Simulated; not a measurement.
# GdIn (Pm-3m): convergence test of the plane-wave cutoff, by script

How high a cutoff does GdIn (Pm-3m) need? The task is a convergence test of the plane-wave cutoff, for GdIn (Pm-3m).

Program: the Python package of the program. Level of theory: DFT PBEsol, plane waves, PAW. These are calculated values, not measurements.

### 1 The system

It takes space group Pm-3m (No. 221, cubic). The conventional cell has a = 3.830 Å, b = 3.830 Å, c = 3.830 Å, α = 90.00°, β = 90.00°, γ = 90.00°. Around Gd (site symmetry m-3m) lie 8 In at 3.32 Å. In (site symmetry m-3m) is surrounded by 8 Gd at 3.32 Å.

No structure file is read: the coordinates are typed or built in the script.

### 2 The code

File gdin.py:

```python
"""Convergence of GdIn with the plane-wave cutoff."""

import dft as az
import matplotlib.pyplot as plt

system = (
    az.Lattice.cubic(3.83)
    .space_group(221)
    .atom("Gd", (0.0, 0.0, 0.0))
    .atom("In", (0.5, 0.5, 0.5))
    .moments(Gd=9.1)
)

calculation = (
    system.calculation()
    .functional("PBEsol")
    .kpoints(mesh=(6, 6, 6))
    .occupations("Fermi-Dirac", width=0.1)
    .spin(az.SpinTreatment.COLLINEAR)
)

rows = []
for value in [250, 325, 400, 475]:
    report = calculation.basis(value).run(threads=1).report
    rows.append((value, report["free_energy_ev"] / len(report["lattice"]["sites"]), report["n_iterations"], report["magnetization_mub"], report["n_pw"]))

print(" cutoff (eV)   F/atom (eV)    iterations  moment (muB)   plane waves")
for row in rows:
    print(f"{str(row[0]):>12s}  {row[1]:12.5f}  {row[2]:12d}  {row[3]:12.3f}  {row[4]:12d}")

# the last row is the reference
for row in rows[:-1]:
    shift = 1000 * (row[1] - rows[-1][1])
    print(f"{row[0]}: {shift:+.2f} meV/atom" + ("  (within 2 meV)" if abs(shift) < 2 else ""))
plt.figure(figsize=(4.5, 3))
plt.plot([str(row[0]) for row in rows], [1000 * (row[1] - rows[-1][1]) for row in rows], "o-")
plt.xlabel("cutoff (eV)")
plt.ylabel("F - F(last) (meV/atom)")
plt.tight_layout()
plt.savefig("ecut.png", dpi=100)
```

### 3 The input behind the calls

The engine receives this input (first run):

```yaml
crystal:
  lattice:
    bravais: cubic
    a: 3.83
  space_group: 221
  atoms:
    - { symbol: Gd, position: [0.0, 0.0, 0.0] }
    - { symbol: In, position: [0.5, 0.5, 0.5] }
basis:
  ecutwfc: 250.0
kpoints:
  mp_grid:
    grid: [6, 6, 6]
hamiltonian:
  xc: pbesol
magnetization:
  spin_polarized: true
  per_species:
    Gd: 9.1
scf:
  occupations:
    method: fermi_dirac
    width: 0.1
```

### 4 Running it

Launch:

```bash
$ python gdin.py
```

Output:

```text
DeckWarning: basis.ecutwfc = 250 eV is below the records' recommended 420 eV, and the density's cutoff is lower with it unless basis.ecutrho_ratio is high enough to keep the records' density cutoff: compare with a run at a higher cutoff
DeckWarning: where an SCF of this run starts from atoms to list the orders of its open shells, Gd (site 0, from 0) starts with 6.64 μB on its 4f shell and 0.64 μB on its 5d shell, in the place of the 9.10 μB that the deck gives it: its open shells can hold no more by Hund's first rule. To start from spheres of the given moment, type scf.initial_density.shell_occupations: []
DeckWarning: basis.ecutwfc = 325 eV is below the records' recommended 420 eV, and the density's cutoff is lower with it unless basis.ecutrho_ratio is high enough to keep the records' density cutoff: compare with a run at a higher cutoff
DeckWarning: basis.ecutwfc = 400 eV is below the records' recommended 420 eV, and the density's cutoff is lower with it unless basis.ecutrho_ratio is high enough to keep the records' density cutoff: compare with a run at a higher cutoff
 cutoff (eV)   F/atom (eV)    iterations  moment (muB)   plane waves
         250   -7375.69450            11         6.925           485
         325   -7377.17734            10         7.089           739
         400   -7377.21072            10         7.102          1021
         475   -7377.21204            10         7.102          1357
250: +1517.54 meV/atom
325: +34.69 meV/atom
400: +1.31 meV/atom  (within 2 meV)
```

(Warnings from the package without file and line.)

It took 27 s on 1 thread, shared host.

### 5 What changed from run to run

The engine's inputs for the other runs:

Run 2, against run 1:

```diff
@@ -10 +10 @@
-  ecutwfc: 250.0
+  ecutwfc: 325.0
```

Run 3, against run 1:

```diff
@@ -10 +10 @@
-  ecutwfc: 250.0
+  ecutwfc: 400.0
```

Run 4, against run 1:

```diff
@@ -10 +10 @@
-  ecutwfc: 250.0
+  ecutwfc: 475.0
```

Lines on the test bed's own set-up are left out of the output.

### 6 The engine's runs

From the records of these 4 runs:

```csv
run,cutoff (eV),energy from run 4 (meV/atom),moment (μB/cell),SCF cycles,CPU time (s)
1,250,1517.54,6.92,11,3.4
2,325,34.69,7.09,10,4.8
3,400,1.31,7.10,10,5
4,475,0.00,7.10,10,8.9
```

Energies are free energies F = E - TS of the smeared occupations. 

### 7 What came out

```
                              quantity           value
                         runs compared               4
       last run but one, from the last  +1.31 meV/atom
within 5 meV/atom of the last run from             400
```

In words: From 400 eV on it stays within 2 meV an atom of the value at 475 eV; the first row (250 eV) is off by 1517.5 meV and the last but one by 1.31 meV. The energy falls steadily, as expected when plane waves are added. The last run costs about 2.6 times the first. Caveats:
- Open f shells: without a Hubbard U, without spin-orbit coupling; the state reached hangs on the start and needn't be the lowest.
- The mesh is modest for a metal, so energies can be off by several to tens of meV an atom and pressures by half a GPa or more; differences at equal mesh fare better.
- Shifts are counted from the last row, which is itself no proven limit.
